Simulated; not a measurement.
**CH3ClF2Si: a spread of methods and bases**

How do the results and run time of CH3ClF2Si respond when the settings are drawn wide?

Program: an electronic-structure code, Gaussian basis. Level of theory: the settings change from run to run. These are calculated values, not measurements.

### 1 The relaxed structure

An earlier PBE0-D4 in a triple-zeta def2 set relaxation fixed the geometry.

SMILES `C[Si](F)(F)Cl`, 8 atoms, charge 0, spin multiplicity 1.

Atoms are counted from 1 here; the program's logs count them from 0.

Bond lengths: C1–Si2 1.832 Å, C1–H6 1.092 Å, C1–H7 1.092 Å, C1–H8 1.092 Å, Si2–F3 1.582 Å, Si2–F4 1.582 Å, Si2–Cl5 2.029 Å. Angles: Si2–C1–H6 110.1°, Si2–C1–H7 110.4°, Si2–C1–H8 110.4°, H6–C1–H7 108.7°, H6–C1–H8 108.7°, H7–C1–H8 108.5°, C1–Si2–F3 111.0°, C1–Si2–F4 111.0°, C1–Si2–Cl5 112.6°, F3–Si2–F4 106.6°, F3–Si2–Cl5 107.7°, F4–Si2–Cl5 107.7°.

### 2 SVWN5/aug-cc-pVDZ

This run has a grid of angular degree 47.

in.yaml reads:

```yaml
crystal:
  periodic: [false, false, false]
  atoms:
    - {symbol: C, position_ang: [-0.808527, -0.299042, 0.512232]}
    - {symbol: Si, position_ang: [0.690598, 0.151390, -0.439162]}
    - {symbol: F, position_ang: [1.986962, -0.472288, 0.219057]}
    - {symbol: F, position_ang: [0.616165, -0.415564, -1.914223]}
    - {symbol: Cl, position_ang: [0.963118, 2.158495, -0.560944]}
    - {symbol: H, position_ang: [-0.917118, -1.385377, 0.549758]}
    - {symbol: H, position_ang: [-0.740189, 0.080447, 1.533393]}
    - {symbol: H, position_ang: [-1.698810, 0.124839, 0.044089]}
basis:
  gaussian: {orbitals: aug-cc-pVDZ, final_grid: {core_spheres: 20, valence_spheres: 16, degree: 47}}
hamiltonian: {xc: {name: SVWN5}}
output: {forces: true}
```

The run is started by

```console
$ dft run in.yaml --threads 4 --pin off --events-out ev --progress --plain --max-ram 10444MiB
```

Output (excerpt; [...] marks lines left out):

```text
Functional definition: SVWN5
  name "SVWN5"
  cite "Dirac, Proc. Camb. Phil. Soc. 26, 376 (1930) doi:10.1017/S0305004100016108"
  cite "Slater, Phys. Rev. 81, 385 (1951) doi:10.1103/PhysRev.81.385"
  cite "Vosko, Wilk & Nusair, Can. J. Phys. 58, 1200 (1980) doi:10.1139/p80-159"
[...]
1450 factors; their error is unknown
[...]
mean field -26809.44451948 eV, -985.2289139967 hartree, gradient 2.7e-5 eV, S^2 0.000000; 0 other end points of the search recorded, 0 dependent functions left out
[...]
reference -26809.44458087 eV, -985.2289162529 hartree; 29, 29 occupied and 121, 121 virtual orbitals, 1450 factors
Total energy: -26809.44458087 eV, -985.2289162529 hartree
Atom 0 at    -0.808527    -0.299042     0.512232 Å, force     0.361841     0.096639    -0.229974 eV/Å
Atom 1 at     0.690598     0.151390    -0.439162 Å, force    -1.423292     0.751304     0.934552 eV/Å
Atom 2 at     1.986962    -0.472288     0.219057 Å, force     1.359520    -0.637600     0.627785 eV/Å
Atom 3 at     0.616165    -0.415564    -1.914223 Å, force    -0.021000    -0.580302    -1.520465 eV/Å
Atom 4 at     0.963118     2.158495    -0.560944 Å, force     0.095347     0.475440    -0.048431 eV/Å
Atom 5 at    -0.917118    -1.385377     0.549758 Å, force    -0.023204    -0.522149    -0.000336 eV/Å
Atom 6 at    -0.740189     0.080447     1.533393 Å, force     0.059579     0.197651     0.482329 eV/Å
Atom 7 at    -1.698810     0.124839     0.044089 Å, force    -0.408790     0.219015    -0.245460 eV/Å
Dipole moment:    -0.409670    -0.082851     0.261054 e Å
```

Run time: 1.2 s. Hardware: 4 threads of Intel Xeon Platinum 8488C, shared host.

Largest force 1.861 eV/Å, dipole 2.37 D.

### 3 BLYP/6-31++G**

Set apart from the defaults: atoms shaken by 0.15 Å, D3(BJ) dispersion.

in.yaml reads:

```yaml
crystal:
  periodic: [false, false, false]
  atoms:
    - {symbol: C, position_ang: [-0.765418, -0.373576, 0.559631]}
    - {symbol: Si, position_ang: [0.725960, 0.195722, -0.463476]}
    - {symbol: F, position_ang: [2.255053, -0.231648, 0.384259]}
    - {symbol: F, position_ang: [0.517543, -0.296035, -1.888525]}
    - {symbol: Cl, position_ang: [0.914889, 2.190329, -0.474561]}
    - {symbol: H, position_ang: [-1.022724, -1.426898, 0.340068]}
    - {symbol: H, position_ang: [-0.744067, 0.075963, 1.572639]}
    - {symbol: H, position_ang: [-1.527507, 0.076415, 0.055683]}
basis:
  gaussian: {orbitals: "6-31++G**"}
hamiltonian: {xc: {name: BLYP}, dispersion: d3bj}
```

Launched as before.

Output:

```text
Functional definition: BLYP
  name "BLYP"
  cite "Becke, Phys. Rev. A 38, 3098 (1988) doi:10.1103/PhysRevA.38.3098"
  cite "Lee, Yang & Parr, Phys. Rev. B 37, 785 (1988) doi:10.1103/PhysRevB.37.785"
  parameter beta = 0.0042
  parameter a = 0.04918
  parameter b = 0.132
  parameter c = 0.2533
  parameter d = 0.349
  exchange = b88_x(beta = beta)
  correlation = lyp_c(a = a, b = b, c = c, d = d)
1159 factors; their error is unknown
mean field evaluation 1: about -26909.2739 eV, gradient 8.0e1 eV
mean field evaluation 2: about -26884.3142 eV, gradient 1.3e2 eV
mean field evaluation 4: about -26922.1982 eV, gradient 1.2e1 eV
mean field evaluation 8: about -26922.4726 eV, gradient 7.2e-2 eV
mean field evaluation 16: about -26922.4241 eV, gradient 2.6e-5 eV
mean field -26922.42407013 eV, -989.3808359029 hartree, gradient 2.6e-5 eV, S^2 0.000000; 0 other end points of the search recorded, 0 dependent functions left out
reference -26922.42448591 eV, -989.3808511824 hartree; 29, 29 occupied and 92, 92 virtual orbitals, 1159 factors
Total energy: -26922.79706206 eV, -989.3945431035 hartree
```

Run time: 0.8 s. Hardware: 4 threads of Intel Xeon Platinum 8488C, shared host.

### 4 B97M-V/ANO-RCC-VTZP

Set apart from the defaults: charge +1, multiplicity 2, density fitting with def2-universal-jkfit, the search for lower states set to full.

in.yaml reads:

```yaml
crystal:
  periodic: [false, false, false]
  atoms:
    - {symbol: C, position_ang: [-0.808527, -0.299042, 0.512232]}
    - {symbol: Si, position_ang: [0.690598, 0.151390, -0.439162]}
    - {symbol: F, position_ang: [1.986962, -0.472288, 0.219057]}
    - {symbol: F, position_ang: [0.616165, -0.415564, -1.914223]}
    - {symbol: Cl, position_ang: [0.963118, 2.158495, -0.560944]}
    - {symbol: H, position_ang: [-0.917118, -1.385377, 0.549758]}
    - {symbol: H, position_ang: [-0.740189, 0.080447, 1.533393]}
    - {symbol: H, position_ang: [-1.698810, 0.124839, 0.044089]}
basis:
  gaussian: {orbitals: ANO-RCC-VTZP, fitting: {mean_field: def2-universal-jkfit}}
total_charge: 1
magnetization: {spin_polarized: true, initial_magnetization: 1}
hamiltonian: {xc: {name: B97M-V}}
scf: {lower_state_search: full}
output: {forces: true}
```

Same command.

Output (excerpt; [...] marks lines left out):

```text
Functional definition: B97M-V
  name "B97M-V"
  cite "Mardirossian & Head-Gordon, J. Chem. Phys. 142, 074111 (2015) doi:10.1063/1.4907719"
  cite "Becke, J. Chem. Phys. 107, 8554 (1997) doi:10.1063/1.475007"
  cite "Vydrov & Van Voorhis, J. Chem. Phys. 133, 244103 (2010) doi:10.1063/1.3521275"
  # Of w^i u^j: cxij and so on, Table III.
[...]
  gx(w, u) = cx00 + cx01*u + cx02*u^2 + (cx10 + cx11*u)*w
  gss(w, u) = css00 + css02*u^2 + css10*w + (css32*w^3 + css42*w^4)*u^2
  gos(w, u) = cos00 + cos01*u + cos03*u^3 + cos10*w + cos32*w^3*u^2
[...]
      + integral(e_c_pw_mod_opposite_spin*gos(b97_w_opposite, b97_u_opposite)) + vv10(b, c)
539 factors; integrals over basis functions are off by at most 5.1e-1 eV
[...]
mean field -26970.71288241 eV, -991.1554170229 hartree, gradient 3.2e-6 eV, S^2 0.753988; 12 other end points of the search recorded, 0 dependent functions left out
[...]
reference -26970.71295481 eV, -991.1554196833 hartree; 29, 28 occupied and 171, 172 virtual orbitals, 539 factors
Total energy: -26970.71295481 eV, -991.1554196833 hartree
Relativity: scalar
Atom 0 at    -0.808527    -0.299042     0.512232 Å, force    -2.366388     0.425041     1.532889 eV/Å
Atom 1 at     0.690598     0.151390    -0.439162 Å, force     2.503880    -2.011667    -1.661993 eV/Å
Atom 2 at     1.986962    -0.472288     0.219057 Å, force    -0.874650     0.430674    -0.038598 eV/Å
Atom 3 at     0.616165    -0.415564    -1.914223 Å, force    -0.318466     0.407809     0.827306 eV/Å
Atom 4 at     0.963118     2.158495    -0.560944 Å, force    -0.323587     0.678620     0.226110 eV/Å
Atom 5 at    -0.917118    -1.385377     0.549758 Å, force     0.795615    -0.174447    -0.518099 eV/Å
Atom 6 at    -0.740189     0.080447     1.533393 Å, force     0.285916     0.123504    -0.194679 eV/Å
Atom 7 at    -1.698810     0.124839     0.044089 Å, force     0.297680     0.120464    -0.172935 eV/Å
Dipole moment:    -0.727336     0.249875     0.474030 e Å
```

Wall time 39 s (4 threads of Intel Xeon Platinum 8488C, shared host); peak memory 0.74 GiB.

Largest force 3.616 eV/Å, ⟨S²⟩ 0.754.

### 5 B2PLYP/aug-cc-pVTZ

Options: finite nuclei, relativity set to none.

Changes to in.yaml since step 4:

```diff
@@ -12,7 +12,3 @@
 basis:
-  gaussian: {orbitals: ANO-RCC-VTZP, fitting: {mean_field: def2-universal-jkfit}}
-total_charge: 1
-magnetization: {spin_polarized: true, initial_magnetization: 1}
-hamiltonian: {xc: {name: B97M-V}}
-scf: {lower_state_search: full}
-output: {forces: true}
+  gaussian: {orbitals: aug-cc-pVTZ, nuclear_model: gaussian}
+hamiltonian: {xc: {name: B2PLYP}, pseudopotentials: {relativity: none}}
```

The command is unchanged.

Output (excerpt; [...] marks lines left out):

```text
Functional definition: B2PLYP
  name "B2PLYP"
  cite "Grimme, J. Chem. Phys. 124, 034108 (2006) doi:10.1063/1.2148954"
  cite "Becke, Phys. Rev. A 38, 3098 (1988) doi:10.1103/PhysRevA.38.3098"
  cite "Lee, Yang & Parr, Phys. Rev. B 37, 785 (1988) doi:10.1103/PhysRevB.37.785"
[...]
1783 factors; integrals over basis functions are off by at most 1.1e-3 eV
[...]
mean field -26910.10743230 eV, -988.9282078112 hartree, gradient 7.8e-6 eV, S^2 0.000000; 0 other end points of the search recorded, 0 dependent functions left out
13 core orbitals not correlated: weight in the atoms' cores, before any rotation towards them, 1.000 or more for the frozen orbitals, at most 0.000 for the correlated occupied ones
reference -26910.10762312 eV, -988.9282148235 hartree; 16, 16 occupied and 278, 278 virtual orbitals, 1783 factors
second order -32.53563822 eV of doubles, -0.00000000 eV of singles
Total energy: -26918.89224544 eV, -989.2510437393 hartree
```

It took 6.5 s on 4 threads of Intel Xeon Platinum 8488C, shared host; peak memory 1.2 GiB.

### 6 CAM-B3LYP/6-31G*

Set apart from the defaults: charge -1, multiplicity 2, atoms shaken by 0.08 Å, D3(BJ) with three-body dispersion, the search for lower states set to light.

in.yaml reads:

```yaml
crystal:
  periodic: [false, false, false]
  atoms:
    - {symbol: C, position_ang: [-0.723439, -0.331850, 0.477788]}
    - {symbol: Si, position_ang: [0.581490, 0.259112, -0.464575]}
    - {symbol: F, position_ang: [1.942622, -0.416324, 0.263559]}
    - {symbol: F, position_ang: [0.638629, -0.350287, -1.932473]}
    - {symbol: Cl, position_ang: [1.009807, 2.183072, -0.574353]}
    - {symbol: H, position_ang: [-0.834561, -1.404820, 0.676362]}
    - {symbol: H, position_ang: [-0.844491, -0.016222, 1.486125]}
    - {symbol: H, position_ang: [-1.542456, 0.185881, -0.065892]}
basis:
  gaussian: {orbitals: "6-31G*"}
total_charge: -1
magnetization: {spin_polarized: true, initial_magnetization: 1}
hamiltonian: {xc: {name: CAM-B3LYP}, dispersion: d3bjatm}
scf: {lower_state_search: light}
```

Same command.

Output (excerpt; [...] marks lines left out):

```text
Functional definition: CAM-B3LYP
  name "CAM-B3LYP"
  cite "Yanai, Tew & Handy, Chem. Phys. Lett. 393, 51 (2004) doi:10.1016/j.cplett.2004.06.011"
  cite "Iikura, Tsuneda, Yanai & Hirao, J. Chem. Phys. 115, 3540 (2001) doi:10.1063/1.1383587"
  cite "Becke, Phys. Rev. A 38, 3098 (1988) doi:10.1103/PhysRevA.38.3098"
  cite "Lee, Yang & Parr, Phys. Rev. B 37, 785 (1988) doi:10.1103/PhysRevB.37.785"
  cite "Vosko, Wilk & Nusair, Can. J. Phys. 58, 1200 (1980) doi:10.1139/p80-159"
[...]
  # Exact exchange under (alpha + beta erf(omega r))/r, Becke's under what is left of 1/r.
[...]
817 factors; integrals over basis functions are off by at most 9.5e-4 eV
235 factors; integrals over basis functions are off by at most 1.6e-5 eV
[...]
mean field -26919.33541527 eV, -989.2673299304 hartree, gradient 4.9e-5 eV, S^2 0.751739; 2 other end points of the search recorded, 0 dependent functions left out
reference -26919.33553752 eV, -989.2673344231 hartree; 30, 29 occupied and 59, 60 virtual orbitals, 817 factors
Total energy: -26919.47638007 eV, -989.2725102912 hartree
```

It took 1.9 s on 4 threads of Intel Xeon Platinum 8488C, shared host.

⟨S²⟩ 0.752.

(Continued in part 2 of 2.)
